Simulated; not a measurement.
**GeH− (singlet): RKS PBE0, RPA-PBE over a scan of the distance Ge1–H2, aug-cc-pVDZ**

How well do these functionals follow the top wave-function level for GeH− (singlet) over a scan of the distance Ge1–H2?

The runs use an electronic-structure code, Gaussian basis; aug-cc-pVDZ, all electrons in the functionals, frozen cores in the correlation of double hybrids and RPA.

Plan: RKS PBE0, RPA-PBE, at 1.288 Å; 1.466 Å; 1.633 Å; 1.812 Å; 2.035 Å; 2.238 Å; 2.583 Å; 3.039 Å; 3.572 Å; 4.414 Å; 5.549 Å.

21 further runs of the same task are left out: 4 for a known fault of the program, 14 that didn't finish, 3 set aside as unsound or not needed.

## 1. The geometry

The geometry derives from a PBE0/def2-TZVPD stationary point (not a proven minimum). One bond is set to the value named and the two fragments are kept rigid. No spin-orbit coupling is included. The filled d shell of Ge may be among the frozen orbitals whatever the setting's name suggests; the logs give the count.

2 atoms, charge -1, spin multiplicity 1.

Atoms are counted from 1 here; the program's logs count them from 0.

Bond lengths: Ge1–H2 1.633 Å.

No dispersion term is added.

The geometry shown and the zero of energy belong to the point 1.633 Å. The yardstick, FCI, and other wave-function levels (R restricted, U unrestricted, valence and pair active spaces) come from earlier runs.

## 2. RKS PBE0, 1.288 Å

File in.yaml:

```yaml
crystal:
  periodic: [false, false, false]
  atoms:
    - {symbol: Ge, position_ang: [0.000000, 0.000000, 0.000000]}
    - {symbol: H, position_ang: [0.000000, 0.000000, 1.288000]}
basis:
  gaussian: {orbitals: aug-cc-pVDZ}
total_charge: -1
hamiltonian: {xc: {name: PBE0}}
```

Launch:

```console
$ dft run in.yaml --threads 1 --pin off --events-out ev --progress --plain --max-ram 2393MiB
```

The program printed:

```text
Functional definition: PBE0
  name "PBE0"
  cite "Adamo & Barone, J. Chem. Phys. 110, 6158 (1999) doi:10.1063/1.478522"
  cite "Perdew, Burke & Ernzerhof, Phys. Rev. Lett. 77, 3865 (1996) doi:10.1103/PhysRevLett.77.3865"
  parent pbe
  parameter a = 0.25
  parameter kappa = 0.804
  parameter beta = 0.06672455060314922
  exchange = (1 - a)*pbe_x(kappa = kappa, mu = beta*pi^2/3) + a*exact_x
  correlation = pbe_c(beta = beta)
493 factors; integrals over basis functions are off by at most 1.1e-3 eV
mean field evaluation 1: about -56523.1629 eV, gradient 1.3e1 eV
mean field evaluation 2: about -56523.2552 eV, gradient 1.1e1 eV
mean field evaluation 4: about -56523.6248 eV, gradient 6.4e-1 eV
mean field evaluation 8: about -56523.6294 eV, gradient 1.7e-2 eV
mean field evaluation 16: about -56523.5839 eV, gradient 3.1e0 eV
mean field -56523.62935284 eV, -2077.2050656250 hartree, gradient 3.8e-5 eV, S^2 0.000000; 2 other end points of the search recorded, 0 dependent functions left out
reference -56523.62937557 eV, -2077.2050664601 hartree; 17, 17 occupied and 28, 28 virtual orbitals, 493 factors
Total energy: -56523.62937557 eV, -2077.2050664601 hartree
```

It took 1.9 s on 1 thread of Arm Neoverse N1, shared host.

## 3. RKS PBE0, 1.466 Å

File in.yaml:

```yaml
crystal:
  periodic: [false, false, false]
  atoms:
    - {symbol: Ge, position_ang: [0.000000, 0.000000, 0.000000]}
    - {symbol: H, position_ang: [0.000000, 0.000000, 1.466000]}
basis:
  gaussian: {orbitals: aug-cc-pVDZ}
total_charge: -1
hamiltonian: {xc: {name: PBE0}}
```

Launched as before.

The program printed:

```text
Functional definition: PBE0
  name "PBE0"
  cite "Adamo & Barone, J. Chem. Phys. 110, 6158 (1999) doi:10.1063/1.478522"
  cite "Perdew, Burke & Ernzerhof, Phys. Rev. Lett. 77, 3865 (1996) doi:10.1103/PhysRevLett.77.3865"
  parent pbe
  parameter a = 0.25
  parameter kappa = 0.804
  parameter beta = 0.06672455060314922
  exchange = (1 - a)*pbe_x(kappa = kappa, mu = beta*pi^2/3) + a*exact_x
  correlation = pbe_c(beta = beta)
493 factors; integrals over basis functions are off by at most 1.0e-3 eV
mean field evaluation 1: about -56524.0207 eV, gradient 1.3e1 eV
mean field evaluation 2: about -56524.1009 eV, gradient 1.1e1 eV
mean field evaluation 4: about -56524.5670 eV, gradient 4.7e-1 eV
mean field evaluation 8: about -56524.5684 eV, gradient 4.3e-3 eV
mean field evaluation 16: about -56524.5689 eV, gradient 3.8e-2 eV
mean field -56524.56838957 eV, -2077.2395745880 hartree, gradient 7.3e-5 eV, S^2 0.000000; 2 other end points of the search recorded, 0 dependent functions left out
reference -56524.56841296 eV, -2077.2395754476 hartree; 17, 17 occupied and 28, 28 virtual orbitals, 493 factors
Total energy: -56524.56841296 eV, -2077.2395754476 hartree
```

Wall time 1.9 s (1 thread of Arm Neoverse N1, shared host).

## 4. RKS PBE0, 1.633 Å

File in.yaml:

```yaml
crystal:
  periodic: [false, false, false]
  atoms:
    - {symbol: Ge, position_ang: [0.000000, 0.000000, 0.000000]}
    - {symbol: H, position_ang: [0.000000, 0.000000, 1.633171]}
basis:
  gaussian: {orbitals: aug-cc-pVDZ}
total_charge: -1
hamiltonian: {xc: {name: PBE0}}
```

Launched as before.

The program printed:

```text
Functional definition: PBE0
  name "PBE0"
  cite "Adamo & Barone, J. Chem. Phys. 110, 6158 (1999) doi:10.1063/1.478522"
  cite "Perdew, Burke & Ernzerhof, Phys. Rev. Lett. 77, 3865 (1996) doi:10.1103/PhysRevLett.77.3865"
  parent pbe
  parameter a = 0.25
  parameter kappa = 0.804
  parameter beta = 0.06672455060314922
  exchange = (1 - a)*pbe_x(kappa = kappa, mu = beta*pi^2/3) + a*exact_x
  correlation = pbe_c(beta = beta)
493 factors; integrals over basis functions are off by at most 8.3e-4 eV
mean field evaluation 1: about -56524.1001 eV, gradient 1.4e1 eV
mean field evaluation 2: about -56524.1451 eV, gradient 1.3e1 eV
mean field evaluation 4: about -56524.7528 eV, gradient 4.9e-1 eV
mean field evaluation 8: about -56524.7550 eV, gradient 1.7e-2 eV
mean field evaluation 16: about -56524.7105 eV, gradient 3.1e0 eV
mean field -56524.75495492 eV, -2077.2464307384 hartree, gradient 3.5e-5 eV, S^2 0.000000; 2 other end points of the search recorded, 0 dependent functions left out
reference -56524.75497802 eV, -2077.2464315874 hartree; 17, 17 occupied and 28, 28 virtual orbitals, 493 factors
Total energy: -56524.75497802 eV, -2077.2464315874 hartree
```

Wall time 1.6 s (1 thread of Arm Neoverse N1, shared host).

## 5. RKS PBE0, 1.812 Å

File in.yaml:

```yaml
crystal:
  periodic: [false, false, false]
  atoms:
    - {symbol: Ge, position_ang: [0.000000, 0.000000, 0.000000]}
    - {symbol: H, position_ang: [0.000000, 0.000000, 1.812000]}
basis:
  gaussian: {orbitals: aug-cc-pVDZ}
total_charge: -1
hamiltonian: {xc: {name: PBE0}}
```

The command is unchanged.

The program printed:

```text
Functional definition: PBE0
  name "PBE0"
  cite "Adamo & Barone, J. Chem. Phys. 110, 6158 (1999) doi:10.1063/1.478522"
  cite "Perdew, Burke & Ernzerhof, Phys. Rev. Lett. 77, 3865 (1996) doi:10.1103/PhysRevLett.77.3865"
  parent pbe
  parameter a = 0.25
  parameter kappa = 0.804
  parameter beta = 0.06672455060314922
  exchange = (1 - a)*pbe_x(kappa = kappa, mu = beta*pi^2/3) + a*exact_x
  correlation = pbe_c(beta = beta)
493 factors; integrals over basis functions are off by at most 8.0e-4 eV
mean field evaluation 1: about -56523.7961 eV, gradient 1.5e1 eV
mean field evaluation 2: about -56523.7317 eV, gradient 1.5e1 eV
mean field evaluation 4: about -56524.6016 eV, gradient 7.7e-1 eV
mean field evaluation 8: about -56524.6050 eV, gradient 1.1e-2 eV
mean field evaluation 16: about -56524.5602 eV, gradient 3.1e0 eV
mean field -56524.60503736 eV, -2077.2409213696 hartree, gradient 7.3e-5 eV, S^2 0.000000; 2 other end points of the search recorded, 0 dependent functions left out
reference -56524.60505994 eV, -2077.2409221992 hartree; 17, 17 occupied and 28, 28 virtual orbitals, 493 factors
Total energy: -56524.60505994 eV, -2077.2409221992 hartree
```

Wall time 1.7 s (1 thread of Arm Neoverse N1, shared host).

From 1.633 Å: +3.5 kcal/mol.

## 6. RKS PBE0, 2.035 Å

File in.yaml:

```yaml
crystal:
  periodic: [false, false, false]
  atoms:
    - {symbol: Ge, position_ang: [0.000000, 0.000000, 0.000000]}
    - {symbol: H, position_ang: [0.000000, 0.000000, 2.035000]}
basis:
  gaussian: {orbitals: aug-cc-pVDZ}
total_charge: -1
hamiltonian: {xc: {name: PBE0}}
```

Launched as before.

The program printed:

```text
Functional definition: PBE0
  name "PBE0"
  cite "Adamo & Barone, J. Chem. Phys. 110, 6158 (1999) doi:10.1063/1.478522"
  cite "Perdew, Burke & Ernzerhof, Phys. Rev. Lett. 77, 3865 (1996) doi:10.1103/PhysRevLett.77.3865"
  parent pbe
  parameter a = 0.25
  parameter kappa = 0.804
  parameter beta = 0.06672455060314922
  exchange = (1 - a)*pbe_x(kappa = kappa, mu = beta*pi^2/3) + a*exact_x
  correlation = pbe_c(beta = beta)
493 factors; integrals over basis functions are off by at most 8.9e-4 eV
mean field evaluation 1: about -56523.1366 eV, gradient 1.6e1 eV
mean field evaluation 2: about -56522.6731 eV, gradient 1.8e1 eV
mean field evaluation 4: about -56524.2132 eV, gradient 5.3e-1 eV
mean field evaluation 8: about -56524.2151 eV, gradient 7.5e-3 eV
mean field evaluation 16: about -56524.2154 eV, gradient 4.0e-2 eV
mean field -56524.21514402 eV, -2077.2265930536 hartree, gradient 5.3e-5 eV, S^2 0.000000; 2 other end points of the search recorded, 0 dependent functions left out
reference -56524.21516667 eV, -2077.2265938861 hartree; 17, 17 occupied and 28, 28 virtual orbitals, 493 factors
Total energy: -56524.21516667 eV, -2077.2265938861 hartree
```

Wall time 1.7 s (1 thread of Arm Neoverse N1, shared host).

From 1.633 Å: +12.4 kcal/mol.

## 7. RKS PBE0, 2.238 Å

File in.yaml:

```yaml
crystal:
  periodic: [false, false, false]
  atoms:
    - {symbol: Ge, position_ang: [0.000000, 0.000000, 0.000000]}
    - {symbol: H, position_ang: [0.000000, 0.000000, 2.238000]}
basis:
  gaussian: {orbitals: aug-cc-pVDZ}
total_charge: -1
hamiltonian: {xc: {name: PBE0}}
```

The command is unchanged.

The program printed:

```text
Functional definition: PBE0
  name "PBE0"
  cite "Adamo & Barone, J. Chem. Phys. 110, 6158 (1999) doi:10.1063/1.478522"
  cite "Perdew, Burke & Ernzerhof, Phys. Rev. Lett. 77, 3865 (1996) doi:10.1103/PhysRevLett.77.3865"
  parent pbe
  parameter a = 0.25
  parameter kappa = 0.804
  parameter beta = 0.06672455060314922
  exchange = (1 - a)*pbe_x(kappa = kappa, mu = beta*pi^2/3) + a*exact_x
  correlation = pbe_c(beta = beta)
493 factors; integrals over basis functions are off by at most 8.4e-4 eV
mean field evaluation 1: about -56522.4113 eV, gradient 1.7e1 eV
mean field evaluation 2: about -56521.0133 eV, gradient 2.3e1 eV
mean field evaluation 4: about -56523.8069 eV, gradient 8.3e-1 eV
mean field evaluation 8: about -56523.8117 eV, gradient 2.3e-2 eV
mean field evaluation 16: about -56523.7651 eV, gradient 3.2e0 eV
mean field -56523.81174730 eV, -2077.2117684975 hartree, gradient 3.0e-5 eV, S^2 0.000000; 2 other end points of the search recorded, 0 dependent functions left out
reference -56523.81177033 eV, -2077.2117693441 hartree; 17, 17 occupied and 28, 28 virtual orbitals, 493 factors
Total energy: -56523.81177033 eV, -2077.2117693441 hartree
```

Run time: 1.7 s. Hardware: 1 thread of Arm Neoverse N1, shared host.

From 1.633 Å: +21.8 kcal/mol.

## 8. RKS PBE0, 2.583 Å

File in.yaml:

```yaml
crystal:
  periodic: [false, false, false]
  atoms:
    - {symbol: Ge, position_ang: [0.000000, 0.000000, 0.000000]}
    - {symbol: H, position_ang: [0.000000, 0.000000, 2.583000]}
basis:
  gaussian: {orbitals: aug-cc-pVDZ}
total_charge: -1
hamiltonian: {xc: {name: PBE0}}
```

Same command.

The program printed:

```text
Functional definition: PBE0
  name "PBE0"
  cite "Adamo & Barone, J. Chem. Phys. 110, 6158 (1999) doi:10.1063/1.478522"
  cite "Perdew, Burke & Ernzerhof, Phys. Rev. Lett. 77, 3865 (1996) doi:10.1103/PhysRevLett.77.3865"
  parent pbe
  parameter a = 0.25
  parameter kappa = 0.804
  parameter beta = 0.06672455060314922
  exchange = (1 - a)*pbe_x(kappa = kappa, mu = beta*pi^2/3) + a*exact_x
  correlation = pbe_c(beta = beta)
493 factors; integrals over basis functions are off by at most 7.3e-4 eV
mean field evaluation 1: about -56521.1330 eV, gradient 1.9e1 eV
mean field evaluation 2: about -56515.7192 eV, gradient 3.3e1 eV
mean field evaluation 4: about -56523.1617 eV, gradient 1.6e0 eV
mean field evaluation 8: about -56523.1799 eV, gradient 2.1e-2 eV
mean field evaluation 16: about -56523.1320 eV, gradient 3.3e0 eV
mean field -56523.17991828 eV, -2077.1885492095 hartree, gradient 4.3e-6 eV, S^2 0.000000; 2 other end points of the search recorded, 0 dependent functions left out
reference -56523.17994248 eV, -2077.1885500986 hartree; 17, 17 occupied and 28, 28 virtual orbitals, 493 factors
Total energy: -56523.17994248 eV, -2077.1885500986 hartree
```

Wall time 1.6 s (1 thread of Arm Neoverse N1, shared host).

From 1.633 Å: +36.3 kcal/mol.

## 9. RKS PBE0, 3.039 Å

File in.yaml:

```yaml
crystal:
  periodic: [false, false, false]
  atoms:
    - {symbol: Ge, position_ang: [0.000000, 0.000000, 0.000000]}
    - {symbol: H, position_ang: [0.000000, 0.000000, 3.039000]}
basis:
  gaussian: {orbitals: aug-cc-pVDZ}
total_charge: -1
hamiltonian: {xc: {name: PBE0}}
```

Same command.

The program printed:

```text
Functional definition: PBE0
  name "PBE0"
  cite "Adamo & Barone, J. Chem. Phys. 110, 6158 (1999) doi:10.1063/1.478522"
  cite "Perdew, Burke & Ernzerhof, Phys. Rev. Lett. 77, 3865 (1996) doi:10.1103/PhysRevLett.77.3865"
  parent pbe
  parameter a = 0.25
  parameter kappa = 0.804
  parameter beta = 0.06672455060314922
  exchange = (1 - a)*pbe_x(kappa = kappa, mu = beta*pi^2/3) + a*exact_x
  correlation = pbe_c(beta = beta)
493 factors; integrals over basis functions are off by at most 7.4e-4 eV
mean field evaluation 1: about -56519.7369 eV, gradient 2.0e1 eV
mean field evaluation 2: about -56503.2535 eV, gradient 3.6e1 eV
mean field evaluation 4: about -56522.4942 eV, gradient 2.9e0 eV
mean field evaluation 8: about -56522.5432 eV, gradient 6.5e-1 eV
mean field evaluation 16: about -56522.5466 eV, gradient 7.8e-5 eV
mean field -56522.54662699 eV, -2077.1652761838 hartree, gradient 7.7e-5 eV, S^2 0.000000; 2 other end points of the search recorded, 0 dependent functions left out
reference -56522.54665272 eV, -2077.1652771293 hartree; 17, 17 occupied and 28, 28 virtual orbitals, 493 factors
Total energy: -56522.54665272 eV, -2077.1652771293 hartree
```

Wall time 1.8 s (1 thread of Arm Neoverse N1, shared host).

From 1.633 Å: +50.9 kcal/mol.

## 10. RKS PBE0, 3.572 Å

File in.yaml:

```yaml
crystal:
  periodic: [false, false, false]
  atoms:
    - {symbol: Ge, position_ang: [0.000000, 0.000000, 0.000000]}
    - {symbol: H, position_ang: [0.000000, 0.000000, 3.572000]}
basis:
  gaussian: {orbitals: aug-cc-pVDZ}
total_charge: -1
hamiltonian: {xc: {name: PBE0}}
```

Launched as before.

The program printed:

```text
Functional definition: PBE0
  name "PBE0"
  cite "Adamo & Barone, J. Chem. Phys. 110, 6158 (1999) doi:10.1063/1.478522"
  cite "Perdew, Burke & Ernzerhof, Phys. Rev. Lett. 77, 3865 (1996) doi:10.1103/PhysRevLett.77.3865"
  parent pbe
  parameter a = 0.25
  parameter kappa = 0.804
  parameter beta = 0.06672455060314922
  exchange = (1 - a)*pbe_x(kappa = kappa, mu = beta*pi^2/3) + a*exact_x
  correlation = pbe_c(beta = beta)
493 factors; integrals over basis functions are off by at most 7.8e-4 eV
mean field evaluation 1: about -56518.7646 eV, gradient 2.1e1 eV
mean field evaluation 2: about -56501.9266 eV, gradient 3.7e1 eV
mean field evaluation 4: about -56521.9823 eV, gradient 3.5e0 eV
mean field evaluation 8: about -56522.0595 eV, gradient 1.1e0 eV
mean field evaluation 16: about -56522.0692 eV, gradient 3.2e-5 eV
mean field -56522.06920722 eV, -2077.1477313307 hartree, gradient 2.9e-5 eV, S^2 0.000000; 2 other end points of the search recorded, 0 dependent functions left out
reference -56522.06923441 eV, -2077.1477323300 hartree; 17, 17 occupied and 28, 28 virtual orbitals, 493 factors
Total energy: -56522.06923441 eV, -2077.1477323300 hartree
```

It took 1.8 s on 1 thread of Arm Neoverse N1, shared host.

From 1.633 Å: +61.9 kcal/mol.

## 11. RKS PBE0, 4.414 Å

File in.yaml:

```yaml
crystal:
  periodic: [false, false, false]
  atoms:
    - {symbol: Ge, position_ang: [0.000000, 0.000000, 0.000000]}
    - {symbol: H, position_ang: [0.000000, 0.000000, 4.414000]}
basis:
  gaussian: {orbitals: aug-cc-pVDZ}
total_charge: -1
hamiltonian: {xc: {name: PBE0}}
```

Same command.

The program printed, cut to the lines that bear on the results:

```text
Functional definition: PBE0
  name "PBE0"
  cite "Adamo & Barone, J. Chem. Phys. 110, 6158 (1999) doi:10.1063/1.478522"
  cite "Perdew, Burke & Ernzerhof, Phys. Rev. Lett. 77, 3865 (1996) doi:10.1103/PhysRevLett.77.3865"
  parent pbe
[...]
493 factors; integrals over basis functions are off by at most 8.0e-4 eV
[...]
mean field -56521.67636190 eV, -2077.1332945314 hartree, gradient 4.4e-6 eV, S^2 0.000000; 8 other end points of the search recorded, 0 dependent functions left out
reference -56521.67639050 eV, -2077.1332955825 hartree; 17, 17 occupied and 28, 28 virtual orbitals, 493 factors
Total energy: -56521.67639050 eV, -2077.1332955825 hartree
```

Wall time 3.7 s (1 thread of Arm Neoverse N1, shared host).

From 1.633 Å: +71.0 kcal/mol.

## 12. RKS PBE0, 5.549 Å

File in.yaml:

```yaml
crystal:
  periodic: [false, false, false]
  atoms:
    - {symbol: Ge, position_ang: [0.000000, 0.000000, 0.000000]}
    - {symbol: H, position_ang: [0.000000, 0.000000, 5.549000]}
basis:
  gaussian: {orbitals: aug-cc-pVDZ}
total_charge: -1
hamiltonian: {xc: {name: PBE0}}
```

Same command.

The program printed, cut to the lines that bear on the results:

```text
Functional definition: PBE0
  name "PBE0"
  cite "Adamo & Barone, J. Chem. Phys. 110, 6158 (1999) doi:10.1063/1.478522"
  cite "Perdew, Burke & Ernzerhof, Phys. Rev. Lett. 77, 3865 (1996) doi:10.1103/PhysRevLett.77.3865"
  parent pbe
[...]
493 factors; integrals over basis functions are off by at most 4.6e-4 eV
[...]
mean field -56521.48545484 eV, -2077.1262788265 hartree, gradient 7.3e-6 eV, S^2 0.000000; 7 other end points of the search recorded, 0 dependent functions left out
reference -56521.48548518 eV, -2077.1262799413 hartree; 17, 17 occupied and 28, 28 virtual orbitals, 493 factors
Total energy: -56521.48548518 eV, -2077.1262799413 hartree
```

It took 3.7 s on 1 thread of Arm Neoverse N1, shared host.

From 1.633 Å: +75.4 kcal/mol.

## 13. RPA-PBE, 1.288 Å

File in.yaml:

```yaml
crystal:
  periodic: [false, false, false]
  atoms:
    - {symbol: Ge, position_ang: [0.000000, 0.000000, 0.000000]}
    - {symbol: H, position_ang: [0.000000, 0.000000, 1.288000]}
basis:
  gaussian: {orbitals: aug-cc-pVDZ}
total_charge: -1
magnetization: {spin_polarized: true, initial_magnetization: 0}
hamiltonian: {xc: {name: PBE}}
correlation: {method: rpa, electrons: outside_noble_gas}
```

The command is unchanged.

The program printed, cut to the lines that bear on the results:

```text
Functional definition: PBE
  name "PBE"
  cite "Perdew, Burke & Ernzerhof, Phys. Rev. Lett. 77, 3865 (1996) doi:10.1103/PhysRevLett.77.3865"
  parent pbe
[...]
493 factors; integrals over basis functions are off by at most 1.1e-3 eV
[...]
mean field -56522.81624905 eV, -2077.1751846116 hartree, gradient 8.6e-7 eV, S^2 1.004941; 11 other end points of the search recorded, 0 dependent functions left out
14 core orbitals not correlated: weight in the atoms' cores, before any rotation towards them, 0.996 or more for the frozen orbitals, at most 0.002 for the correlated occupied ones
reference -56485.96742251 eV, -2075.8210152134 hartree; 3, 3 occupied and 28, 28 virtual orbitals, 493 factors
Total energy: -56490.52472190 eV, -2075.9884928769 hartree
```

Run time: 14 s. Hardware: 1 thread of Arm Neoverse N1, shared host.

From the report: ⟨S²⟩ of the determinant 1.005 (pure singlet: 0.00). The determinant is far from a pure spin state, so its energy mixes those of several spin states (harmless only where they are near-degenerate, as at dissociation).

## 14. RPA-PBE, 1.466 Å

in.yaml: that of step 13 with these lines changed.

```diff
@@ -4,3 +4,3 @@
     - {symbol: Ge, position_ang: [0.000000, 0.000000, 0.000000]}
-    - {symbol: H, position_ang: [0.000000, 0.000000, 1.288000]}
+    - {symbol: H, position_ang: [0.000000, 0.000000, 1.466000]}
 basis:
```

The command is unchanged.

The program printed, cut to the lines that bear on the results:

```text
Functional definition: PBE
  name "PBE"
  cite "Perdew, Burke & Ernzerhof, Phys. Rev. Lett. 77, 3865 (1996) doi:10.1103/PhysRevLett.77.3865"
  parent pbe
[...]
493 factors; integrals over basis functions are off by at most 1.0e-3 eV
[...]
mean field -56523.78236539 eV, -2077.2106887323 hartree, gradient 2.6e-6 eV, S^2 1.004844; 12 other end points of the search recorded, 0 dependent functions left out
14 core orbitals not correlated: weight in the atoms' cores, before any rotation towards them, 0.999 or more for the frozen orbitals, at most 0.001 for the correlated occupied ones
reference -56486.90541037 eV, -2075.8554856316 hartree; 3, 3 occupied and 28, 28 virtual orbitals, 493 factors
Total energy: -56491.52839110 eV, -2076.0253770398 hartree
```

Wall time 14 s (1 thread of Arm Neoverse N1, shared host).

From the report: ⟨S²⟩ of the determinant 1.005 (pure singlet: 0.00). The determinant is far from a pure spin state, so its energy mixes those of several spin states (harmless only where they are near-degenerate, as at dissociation).

## 15. RPA-PBE, 1.633 Å

in.yaml: that of step 14 with these lines changed.

```diff
@@ -4,3 +4,3 @@
     - {symbol: Ge, position_ang: [0.000000, 0.000000, 0.000000]}
-    - {symbol: H, position_ang: [0.000000, 0.000000, 1.466000]}
+    - {symbol: H, position_ang: [0.000000, 0.000000, 1.633171]}
 basis:
```

The command is unchanged.

The program printed, cut to the lines that bear on the results:

```text
Functional definition: PBE
  name "PBE"
  cite "Perdew, Burke & Ernzerhof, Phys. Rev. Lett. 77, 3865 (1996) doi:10.1103/PhysRevLett.77.3865"
  parent pbe
[...]
493 factors; integrals over basis functions are off by at most 8.3e-4 eV
[...]
mean field -56524.00612844 eV, -2077.2189118728 hartree, gradient 1.8e-6 eV, S^2 1.004797; 11 other end points of the search recorded, 0 dependent functions left out
14 core orbitals not correlated: weight in the atoms' cores, before any rotation towards them, 0.999 or more for the frozen orbitals, at most 0.000 for the correlated occupied ones
reference -56487.07473432 eV, -2075.8617081719 hartree; 3, 3 occupied and 28, 28 virtual orbitals, 493 factors
Total energy: -56491.76916853 eV, -2076.0342254472 hartree
```

It took 14 s on 1 thread of Arm Neoverse N1, shared host.

From the report: ⟨S²⟩ of the determinant 1.005 (pure singlet: 0.00). The determinant is far from a pure spin state, so its energy mixes those of several spin states (harmless only where they are near-degenerate, as at dissociation).

(Continued in part 2 of 2.)
